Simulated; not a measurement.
# TaO3: one candidate structure, part 3 of 4

Aim: relax TaO3 from this start, Ni3Sn (D0_19) type (P6_3/mmc, No. 194), and see where it ends.

DFT r2SCAN, scalar-relativistic, plane waves, PAW. Earlier steps stand in the parts before.

### 4 A loose first relaxation (candidate A)

File input.yaml:

```yaml
crystal:
  lattice:
    - [4.6200613231, 0.0, 0.0]
    - [-2.3100306616, 4.0010904729, 0.0]
    - [0.0, 0.0, 3.70173955]
  atoms:
    - { symbol: Ta, position: [0.3333333333, 0.6666666667, 0.25] }
    - { symbol: Ta, position: [0.6666666667, 0.3333333333, 0.75] }
    - { symbol: O, position: [0.8202979338, 0.6405958677, 0.25], spin: -0.4 }
    - { symbol: O, position: [0.1797020662, 0.8202979338, 0.75], spin: -0.4 }
    - { symbol: O, position: [0.3594041323, 0.1797020662, 0.25], spin: -0.4 }
    - { symbol: O, position: [0.1797020662, 0.3594041323, 0.75], spin: -0.4 }
    - { symbol: O, position: [0.8202979338, 0.1797020662, 0.25], spin: -0.4 }
    - { symbol: O, position: [0.6405958677, 0.8202979338, 0.75], spin: -0.4 }
basis:
  ecutwfc: 500
kpoints:
  mp_grid: { grid: [6, 6, 6] }
hamiltonian:
  xc: r2scan
scf:
  occupations: { method: gaussian, width: 0.1 }
  lower_state_search: "off"
output:
  forces: true
  stress: true
  eigenvalues: true
  populations: true
magnetization:
  spin_polarized: true
relax:
  adjacent_minimum: "off"
  f_tol: 0.04
  max_steps: 70
  cell: { stress_tol: 0.4 }
```

Launch:

```bash
$ dft run input.yaml --threads 1 --pin off --max-ram 3072MiB --backend cpu --events-out ev --progress --plain --runs-dir out
```

Log:

```text
Warning: RAYON_NUM_THREADS=1 ignored (pool sized by the plan → 1); use --threads N
Engine: dft, aarch64-unknown-linux-gnu
Pseudopotentials: kind: paw
Pseudopotential: Ta, paw, valence charge 13, recommended cutoff 500 eV (meta_gga), Ta.paw
Pseudopotential: O, paw, valence charge 6, recommended cutoff 500 eV (meta_gga), O.paw
Functional definition: r2SCAN
  parameter k0 = 0.174
  parameter k1 = 0.065
  parameter a1 = 4.9479
  exchange = r2scan_x(k0 = k0, k1 = k1, a1 = a1)
  correlation = r2scan_c
Crystal: 8 atoms, lattice volume = 68.428 Å³
Basis set: ecut = 500 eV, 1723 PW (Γ), exchange–correlation on 144×144×108 points (64 copies of the dense FFT grid, shifted against one another)
Bands: 41, of which v1, the nominal top of the filled ones, is band 31 counted from 1 (30 counted from 0)
Symmetry: 24 space group operations
Space group: P63/mmc (ITA 194), of the structure as read, at distance tolerance 4.1e-5 Å
Magnetic group: BNS 194.263 (UNI 1493), of the structure as read, at distance tolerance 4.1e-5 Å
k-points: 28 of 216
Non-local potential: Ta, projectors of the file, l = 0: 3, l = 1: 2, l = 2: 2, l = 3: 1
Non-local potential: O, projectors of the file, l = 0: 2, l = 1: 2, l = 2: 1
PAW form: soft (Blöchl's): semilocal exchange-correlation on the pseudo side does not see the compensation charge
PAW frozen core: Ta, regenerated for the run's functional (the file was generated under x = pbe(κ = 0.804, μ = 0.2195149727645171), c = pbe(β = 0.06672455060314922))
PAW frozen core: O, regenerated for the run's functional (the file was generated under x = pbe(κ = 0.804, μ = 0.2195149727645171), c = pbe(β = 0.06672455060314922))
PAW one-centre angular grid: Ta, 590 points (default); XC on 160 Gauss nodes
PAW one-centre angular grid: O, 302 points (default); XC on 160 Gauss nodes
Initial density: superposition of atomic densities (chi_scale 0.1, normalization cell, long waves kept (reshape's long-wave potential 0.01 eV rms))
Starting moments: Σ|m| = 2.4 μB on 6 of 8 sites
Initial wavefunctions: pseudopotential atomic-orbital guess
Functional: x = r2scan, c = r2scan; τ floored in thin density (d = 2e-4 eV/Å³)
iter 1 solved again at ethr=2.55e-3 eV; its pass at ethr=3.10e-3 eV (dr2=1.58e0 eV) is discarded
SCF iter   1: F=-23295.585782 eV  HF=-23295.150485 eV  |F-HF|=4.35e-1  |Δ(HF+E_count)|=         —  Δρ=3.67e-2 (↑3.67e-2 ↓3.10e-2)  dr2=1.58e0  dr2_τ=1.39e-1  dr2_m=1.77e-1  M=-1.695 μB ∫|m|=2.065 μB  β_m=0.30  ethr=2.55e-3  ⟨swp⟩=1.0  Hψ=13007  notcnv=0
preconditioner: auto → Kerker (q_TF=auto, 2.684 Å⁻¹)  [metal: Δε(μ)=0.012 eV  Ē_g=12.099 eV  σ=0.100 eV  W_gap=0.07  n_scr=20 (ndim 8)  ℏωp=30.4 eV  f_vac=0.000  D(μ)=3.93/eV (n_scr^D=44)]
spin=Collinear: Kerker preconditioning applied to the charge; magnetization (m = ρ↑ − ρ↓) channel mixes plain (no charge-response kernel on spin).
SCF iter   2: F=-23295.870107 eV  HF=-23295.750758 eV  |F-HF|=1.19e-1  |Δ(HF+E_count)|=   6.00e-1  Δρ=2.85e-2 (↑2.85e-2 ↓2.46e-2)  dr2=8.77e-1  dr2_τ=2.18e-2  dr2_m=1.25e-1  M=-1.807 μB ∫|m|=2.168 μB  β_m=0.30  ethr=2.55e-3  ⟨swp⟩=2.0  Hψ=3060  notcnv=0  κ⁻¹=1.0e0(r=1)
SCF iter   3: F=-23295.993271 eV  HF=-23295.981255 eV  |F-HF|=1.20e-2  |Δ(HF+E_count)|=   2.30e-1  Δρ=1.65e-2 (↑1.65e-2 ↓1.36e-2)  dr2=1.94e-1  dr2_τ=9.18e-3  dr2_m=8.72e-2  M=-1.881 μB ∫|m|=2.265 μB  β_m=1.00  ethr=1.41e-3  ⟨swp⟩=2.6  Hψ=4384  notcnv=0  defer=1  κ⁻¹=5.5e-3(r=2)
SCF iter   4: F=-23296.079234 eV  HF=-23296.074257 eV  |F-HF|=4.98e-3  |Δ(HF+E_count)|=   9.30e-2  Δρ=8.81e-3 (↑5.41e-3 ↓8.81e-3)  dr2=7.55e-2  dr2_τ=3.57e-3  dr2_m=1.68e-2  M=-1.998 μB ∫|m|=2.428 μB  β_m=1.00  ethr=3.14e-4  ⟨swp⟩=2.0  Hψ=4468  notcnv=0  defer=87  κ⁻¹=1.6e-3(r=3)
SCF iter   5: F=-23296.110487 eV  HF=-23296.078090 eV  |F-HF|=3.24e-2  |Δ(HF+E_count)|=   3.83e-3  Δρ=3.96e-3 (↑3.96e-3 ↓2.94e-3)  dr2=2.61e-2  dr2_τ=1.04e-3  dr2_m=1.51e-3  M=-2.000 μB ∫|m|=2.484 μB  β_m=1.00  ethr=1.22e-4  ⟨swp⟩=2.0  Hψ=4230  notcnv=0  defer=193  κ⁻¹=5.4e-4(r=4)
SCF iter   6: F=-23296.123734 eV  HF=-23296.098772 eV  |F-HF|=2.50e-2  |Δ(HF+E_count)|=   2.07e-2  Δρ=1.00e-3 (↑7.72e-4 ↓1.00e-3)  dr2=9.91e-4  dr2_τ=1.61e-4  dr2_m=2.24e-4  M=-2.000 μB ∫|m|=2.504 μB  β_m=1.20  ethr=4.21e-5  ⟨swp⟩=2.0  Hψ=3467  notcnv=0  defer=194
Mixer restart at iter 6: flushing history
spin-set hold released at iteration 6 (site moments contracting): the magnetisation degrees of freedom join the quasi-Newton model from the next iteration; the mixer history was flushed
SCF iter   7: F=-23296.125000 eV  HF=-23296.110524 eV  |F-HF|=1.45e-2  |Δ(HF+E_count)|=   1.18e-2  Δρ=5.48e-4 (↑5.24e-4 ↓5.48e-4)  dr2=7.22e-4  dr2_τ=2.18e-5  dr2_m=3.46e-5  M=-2.000 μB ∫|m|=2.519 μB  β_m=1.20  ethr=1.60e-6  ⟨swp⟩=2.2  Hψ=3472  notcnv=0  defer=194  κ⁻¹=1.0e0(r=1)
SCF iter   8: F=-23296.125791 eV  HF=-23296.119400 eV  |F-HF|=6.39e-3  |Δ(HF+E_count)|=   8.88e-3  Δρ=3.84e-4 (↑3.84e-4 ↓3.71e-4)  dr2=5.28e-4  dr2_τ=7.46e-6  dr2_m=9.92e-6  M=-2.000 μB ∫|m|=2.530 μB  β_m=1.20  ethr=1.16e-6  ⟨swp⟩=2.3  Hψ=3613  notcnv=0  defer=194  κ⁻¹=8.2e-2(r=2)
SCF iter   9: F=-23296.126431 eV  HF=-23296.126322 eV  |F-HF|=1.09e-4  |Δ(HF+E_count)|=   6.92e-3  Δρ=1.74e-4 (↑1.48e-4 ↓1.74e-4)  dr2=1.57e-4  dr2_τ=1.14e-6  dr2_m=8.49e-7  M=-2.000 μB ∫|m|=2.554 μB  β_m=1.20  ethr=8.51e-7  ⟨swp⟩=3.0  Hψ=4378  notcnv=0  defer=194  κ⁻¹=1.3e-2(r=3)
SCF iter  10: F=-23296.126339 eV  HF=-23296.124407 eV  |F-HF|=1.93e-3  |Δ(HF+E_count)|=   1.91e-3  Δρ=1.62e-4 (↑1.62e-4 ↓1.34e-4)  dr2=1.30e-5  dr2_τ=1.69e-6  dr2_m=1.67e-6  M=-2.000 μB ∫|m|=2.560 μB  β_m=1.20  ethr=2.53e-7  ⟨swp⟩=2.6  Hψ=3889  notcnv=0  defer=194  κ⁻¹=2.7e-3(r=4)
SCF iter  11: F=-23296.126445 eV  HF=-23296.125726 eV  |F-HF|=7.19e-4  |Δ(HF+E_count)|=   1.32e-3  Δρ=1.09e-4 (↑1.09e-4 ↓8.55e-5)  dr2=6.81e-6  dr2_τ=6.85e-7  dr2_m=1.05e-6  M=-2.000 μB ∫|m|=2.556 μB  β_m=1.20  ethr=2.10e-8  ⟨swp⟩=3.0  Hψ=4179  notcnv=0  defer=196  κ⁻¹=2.4e-3(r=5)
SCF iter  12: F=-23296.126511 eV  HF=-23296.126483 eV  |F-HF|=2.75e-5  |Δ(HF+E_count)|=   7.57e-4  Δρ=4.03e-5 (↑4.03e-5 ↓3.26e-5)  dr2=1.33e-6  dr2_τ=5.26e-8  dr2_m=1.02e-7  M=-2.000 μB ∫|m|=2.551 μB  β_m=1.20  ethr=1.10e-8  ⟨swp⟩=3.2  Hψ=5001  notcnv=0  defer=196  κ⁻¹=7.3e-4(r=6)
SCF iter  13: F=-23296.126512 eV  HF=-23296.126501 eV  |F-HF|=1.15e-5  |Δ(HF+E_count)|=   1.76e-5  Δρ=2.61e-5 (↑2.61e-5 ↓2.25e-5)  dr2=5.55e-7  dr2_τ=2.03e-8  dr2_m=1.43e-8  M=-2.000 μB ∫|m|=2.551 μB  β_m=1.20  ethr=2.14e-9  ⟨swp⟩=2.2  Hψ=3411  notcnv=0  defer=194  κ⁻¹=3.0e-4(r=7)
SCF iter  14: F=-23296.126513 eV  HF=-23296.126513 eV  |F-HF|=2.02e-7  |Δ(HF+E_count)|=   1.24e-5  Δρ=6.01e-6 (↑6.01e-6 ↓5.42e-6)  dr2=4.32e-8  dr2_τ=1.62e-9  dr2_m=9.89e-10  M=-2.000 μB ∫|m|=2.550 μB  ethr=1.61e-10  ⟨swp⟩=8.6  Hψ=11675  notcnv=0
SCF 1 converged in 14 iterations: F = -23296.126513 eV  dr2 = 4.32e-8
relax step   1: F+E_penalty+E_count = -23296.12651338 eV  Δ(F+E_penalty+E_count) = +0.000e0 eV  max|allowed force component| = 3.117e-3 eV/Å  Δτ_max = 0.0000 Å  P = +0.024 GPa  Ω = 68.428 Å³  (14 SCF iters, dr2 threshold 1.00e-7 eV, accepted)
Initial density: handed on by an earlier stage of this run
Starting moments: Σ|m| = 2.4 μB on 6 of 8 sites; this step starts from the density that it was given
Initial wavefunctions: pseudopotential atomic-orbital guess (no wavefunctions were taken with the density)
iter 1 solved again at ethr=8.21e-8 eV; its pass at ethr=3.10e-3 eV (dr2=5.09e-5 eV) is discarded
SCF iter   1: F=-23296.126514 eV  HF=-23296.126514 eV  |F-HF|=2.01e-7  |Δ(HF+E_count)|=         —  Δρ=6.16e-6 (↑6.16e-6 ↓5.47e-6)  dr2=4.34e-8  dr2_τ=1.74e-9  dr2_m=1.04e-9  M=-2.000 μB ∫|m|=2.550 μB  β_m=1.20  ethr=8.21e-8  ⟨swp⟩=4.1  Hψ=17310  notcnv=0
preconditioner: auto → Kerker (q_TF=auto, 2.684 Å⁻¹)  [metal: Δε(μ)=0.024 eV  Ē_g=11.995 eV  σ=0.100 eV  W_gap=0.14  n_scr=20 (ndim 8)  ℏωp=30.4 eV  f_vac=0.001  D(μ)=1.63/eV (n_scr^D=8)]
spin=Collinear: Kerker preconditioning applied to the charge; magnetization (m = ρ↑ − ρ↓) channel mixes plain (no charge-response kernel on spin).
SCF iter   2: F=-23296.126513 eV  HF=-23296.126513 eV  |F-HF|=1.07e-7  |Δ(HF+E_count)|=   2.63e-7  Δρ=4.33e-6 (↑4.33e-6 ↓4.07e-6)  dr2=2.59e-8  dr2_τ=5.09e-10  dr2_m=1.67e-10  M=-2.000 μB ∫|m|=2.550 μB  β_m=1.20  ethr=7.00e-11  ⟨swp⟩=2.9  Hψ=4740  notcnv=0  κ⁻¹=1.0e0(r=1)
SCF iter   3: F=-23296.126513 eV  HF=-23296.126513 eV  |F-HF|=2.79e-8  |Δ(HF+E_count)|=   8.86e-8  Δρ=2.51e-6 (↑2.51e-6 ↓2.41e-6)  dr2=1.05e-8  dr2_τ=2.14e-10  dr2_m=1.05e-10  M=-2.000 μB ∫|m|=2.550 μB  β_m=1.20  ethr=4.18e-11  ⟨swp⟩=2.1  Hψ=3337  notcnv=0  κ⁻¹=2.3e-1(r=2)
SCF iter   4: F=-23296.126513 eV  HF=-23296.126513 eV  |F-HF|=6.77e-10  |Δ(HF+E_count)|=   3.09e-8  Δρ=5.85e-7 (↑5.85e-7 ↓5.71e-7)  dr2=8.41e-10  dr2_τ=1.66e-11  dr2_m=1.85e-11  M=-2.000 μB ∫|m|=2.550 μB  ethr=8.26e-12  ⟨swp⟩=3.9  Hψ=9683  notcnv=0
SCF 2 converged in 4 iterations: F = -23296.126513 eV  dr2 = 8.41e-10
relax step   2: F+E_penalty+E_count = -23296.12651341 eV  Δ(F+E_penalty+E_count) = -2.515e-8 eV  max|allowed force component| = 3.171e-3 eV/Å  Δτ_max = 0.0000 Å  P = +0.024 GPa  Ω = 68.428 Å³  stress off target by 1.80e-1 GPa  SCF on the basis re-selected at this cell (its energy is not comparable with the rows above)  (4 SCF iters)
basis re-selected at this cell: Δ(F+E_penalty+E_count) = -2.515e-8 eV, ΔP = -0.000 GPa vs the last step (what re-selecting the basis moved, of the pressure what is left beyond the Pulay correction that the steps carried, after the strain that the cell walked since its last selection, with what the two solves' SCF thresholds leave and, on support functions, any second-order correction that the steps lacked; it is no measure of the basis error at this ecutwfc). This SCF's stress stands 1.80e-1 GPa from its target on what of the cell is left free (relax.cell.stress_tol is 4.00e-1 GPa) and its largest allowed force component is 3.17e-3 eV/Å (relax.f_tol is 4.00e-2 eV/Å): within both
SCF converged after 4 iterations
Stability not checked: this state was not tested for a lower state beside it, because the mixer in use, unlike msr1, does not test its closes by its own steps (another_mixer; see scf.mixing.algorithm and scf.lower_state_search)
Magnetization: -2.0000 μB (30.0000 up, 32.0000 down)
Absolute magnetization: 2.5498 μB (∫|ρ↑−ρ↓|, with the PAW one-centre terms)
Spin contamination: 0.0394 ħ² per cell (⟨S²⟩ above its minimum at these occupations)
Per-site moments (μB) at R_I (Å): [(0.07150278386619949, 0.9165585602811626), (0.07150278386619943, 0.9165585602811623), (-0.367979685690431, 0.8783600208821223), (-0.36797968569043094, 0.8783600208821224), (-0.36797968569043055, 0.8783600208821224), (-0.3679796856904311, 0.8783600208821224), (-0.36797968569043105, 0.8783600208821223), (-0.3679796856904306, 0.8783600208821224)]
Free energy (F): -23296.126513 eV
Harris-Foulkes:  -23296.126513 eV  (|F-HF|=6.77e-10)
Internal energy: -23296.118355 eV  (E = F + TS)
E sigma→0 (E₀):  -23296.122434 eV
Entropy (-TS):   -0.008158 eV (-1.020 meV/atom)
Fermi energy:    15.287166 eV
--- Per-component energies (eV) ---
  E_band       = -164.038911
  E_kinetic    = 1784.305804
  E_local      = -2339.736438  (includes V_loc(G=0)·N_el)
  E_nonlocal   = 312.010500
  E_hartree    = 774.753870
  E_xc         = -848.391819
  E_vxc        = -1074.860902  (∫ρ·V_xc dr)
  E_paw        = -17800.920112  (= ΣΔE_a)
  E_vpaw       = -456.471876  (= ΣTr[D̂ρ^β])
  E_aug_tail   = 0.005760  (compensation charges beyond the density's cutoff)
  E_vtau       = 61.200712  (kinetic-family band-sum trace: ∫τ·v_τ [+ j·A + Jᵃ·Aᵃ] dr)
  E_ewald      = -5176.441714
  E_core_change = -1.704206  (= ΣΔE_core)
  E_smearing   = -0.008158  (= −TS)
  E_closure    = -0.000000  (closes the sum)
  Σ components = -23296.126513   (vs F -23296.126513, Δ=0.00e0)
--- Forces (eV/Å), atoms counted from 1 ---
  atom   1  Ta    -0.00000000     0.00000000     0.00000000
  atom   2  Ta     0.00000000     0.00000000     0.00000000
  atom   3  O     -0.00000000     0.00317132     0.00000000
  atom   4  O     -0.00274645     0.00158566     0.00000000
  atom   5  O     -0.00274645    -0.00158566     0.00000000
  atom   6  O      0.00000000    -0.00317132     0.00000000
  atom   7  O      0.00274645    -0.00158566     0.00000000
  atom   8  O      0.00274645     0.00158566     0.00000000
  max |Σ_I F_I| component: 7.37e-18 eV/Å
--- Stress (GPa, compression-positive) ---
        0.125713      -0.000000       0.000000
       -0.000000       0.125713       0.000000
        0.000000       0.000000      -0.180128
  P = ⅓ Tr σ = 0.0238 GPa (0.238 kbar)
--- Band table (eV; the first three rows and the last of 56) ---
  k-point 0 ↑: bands = ["-56.3799", "-56.3503", "-22.1977", "-22.1977", "-22.0249", "-21.9972", "-21.9972", "-21.8371", "-7.1148", "-4.6594", "-3.5530", "-3.5530", "-2.2648", "-2.2648", "7.5095", "8.7380", "9.7104", "9.7104", "9.9433", "9.9493", "9.9493", "10.4452", "10.4452", "10.7399", "10.7399", "12.8844", "14.0995", "15.2480", "15.7890", "15.7890", "16.3202", "16.3202", "17.3349", "17.3349", "18.2779", "18.4146", "18.4146", "19.3142", "20.0679", "20.0679", "20.7961"]
  k-point 1 ↑: bands = ["-56.3774", "-56.3518", "-22.1805", "-22.1805", "-22.0473", "-22.0067", "-22.0067", "-21.8862", "-6.8449", "-4.6527", "-3.5265", "-3.5265", "-2.4303", "-2.4303", "7.8242", "8.0328", "9.3644", "9.3644", "9.4680", "9.4680", "10.6876", "10.6876", "10.7795", "12.1794", "12.1794", "13.0212", "13.1318", "15.0626", "15.6797", "15.6797", "16.2368", "16.2368", "17.4522", "17.4522", "17.8802", "17.8802", "18.3133", "19.0523", "20.0370", "20.0370", "20.6941"]
  k-point 2 ↑: bands = ["-56.3710", "-56.3563", "-22.1362", "-22.1362", "-22.0826", "-22.0356", "-22.0356", "-21.9914", "-6.1538", "-4.8079", "-3.4183", "-3.4183", "-2.8063", "-2.8063", "7.7494", "8.5680", "8.9282", "8.9282", "9.0645", "9.0645", "11.2643", "11.2772", "11.9726", "11.9726", "13.4080", "13.5858", "13.5858", "14.5804", "15.5547", "15.5547", "15.9450", "15.9450", "17.2620", "17.2620", "17.8007", "17.8007", "18.3455", "18.5184", "19.6332", "19.6332", "20.0295"]
  k-point 27 ↓: bands = ["-56.3009", "-56.3009", "-22.1626", "-22.1626", "-22.0101", "-22.0101", "-21.8144", "-21.8144", "-5.3083", "-5.3083", "-4.4157", "-4.4157", "-3.9624", "-3.9624", "7.3633", "7.3633", "8.3051", "8.3051", "8.9193", "8.9193", "10.9297", "10.9297", "11.0298", "11.0298", "11.4219", "11.4219", "12.9271", "12.9271", "13.2159", "13.2159", "13.9692", "13.9692", "19.1317", "19.1317", "19.1318", "19.1318", "19.4150", "19.4150", "20.3026", "20.3026", "20.4051"]
--- Relaxed structure (1 steps of the walk, 1 accepted, 1 SCFs on fresh bases) ---
  F+E_penalty+E_count = -23296.12651341 eV   max|allowed force component| = 3.171e-3 eV/Å   (the final SCF, on the basis selected at the relaxed cell)
  cell:  # Å, volume = 68.4277 Å³
    - [4.620061323130862, 2.8867476758377516e-11, 0.0]
    - [-2.310030661590431, 4.001090472858839, 0.0]
    - [0.0, 0.0, 3.70173955]
  atoms:
    - { symbol: Ta, position: [0.3333333333333333, 0.6666666666666667, 0.24999999999999997] }
    - { symbol: Ta, position: [0.6666666666666667, 0.3333333333333333, 0.75] }
    - { symbol: O, position: [0.8202979338333334, 0.6405958676666667, 0.24999999999999997] }
    - { symbol: O, position: [0.1797020661666666, 0.8202979338333334, 0.75] }
    - { symbol: O, position: [0.3594041323333333, 0.1797020661666667, 0.24999999999999997] }
    - { symbol: O, position: [0.17970206616666667, 0.35940413233333335, 0.75] }
    - { symbol: O, position: [0.8202979338333334, 0.1797020661666667, 0.24999999999999997] }
    - { symbol: O, position: [0.6405958676666667, 0.8202979338333334, 0.75] }
--- Löwdin populations: 8 sites ---
  site symbol       q [e]    m [muB]
     0     Ta     11.2620     0.1587
     1     Ta     11.2620     0.1587
     2      O      6.5310    -0.3899
     3      O      6.5310    -0.3899
     4      O      6.5310    -0.3899
     5      O      6.5310    -0.3899
     6      O      6.5310    -0.3899
     7      O      6.5310    -0.3899
  spilling = 0.004675 (of n_electrons = 62.000000)
```

It took 65 s on 1 thread of Arm Neoverse V2, shared host; peak memory 0.59 GiB.

Step by step:

```
step  energy from step 1 (eV/cell)  largest force component (eV/Å)  pressure (GPa)  volume (Å³)
   1                        0.0000                          0.0031            0.02        68.43
   2                        0.0000                          0.0032            0.02        68.43
```

Step 1 is the start. Step 2 repeats the geometry before it on a plane-wave basis chosen anew for that cell, so its energy need not be comparable with the rows above.

|  | before | after | change |
| --- | --- | --- | --- |
| a (Å) | 4.620 | 4.620 | 0.0 % |
| b (Å) | 4.620 | 4.620 | 0.0 % |
| c (Å) | 3.702 | 3.702 | 0.0 % |
| volume (Å³/atom) | 8.55 | 8.55 | 0.0 % |
| shortest distance (Å) | 2.129 | 2.129 | 0.0 % |
| space group (0.01 Å) | P6_3/mmc | P6_3/mmc | same |

Forces and stress were held to the start's 24 operations: a distortion of lower symmetry was not tested.

By site:

```csv
atom,moment in the atom's sphere (μB),Löwdin electrons
Ta1,0.07,11.26
Ta2,0.07,11.26
O3,-0.37,6.53
O4,-0.37,6.53
O5,-0.37,6.53
O6,-0.37,6.53
O7,-0.37,6.53
O8,-0.37,6.53
```

The Löwdin counts miss 0.29 of the 62 electrons, which the atomic orbitals do not span, so they are no charges.

(Continued in part 4 of 4.)
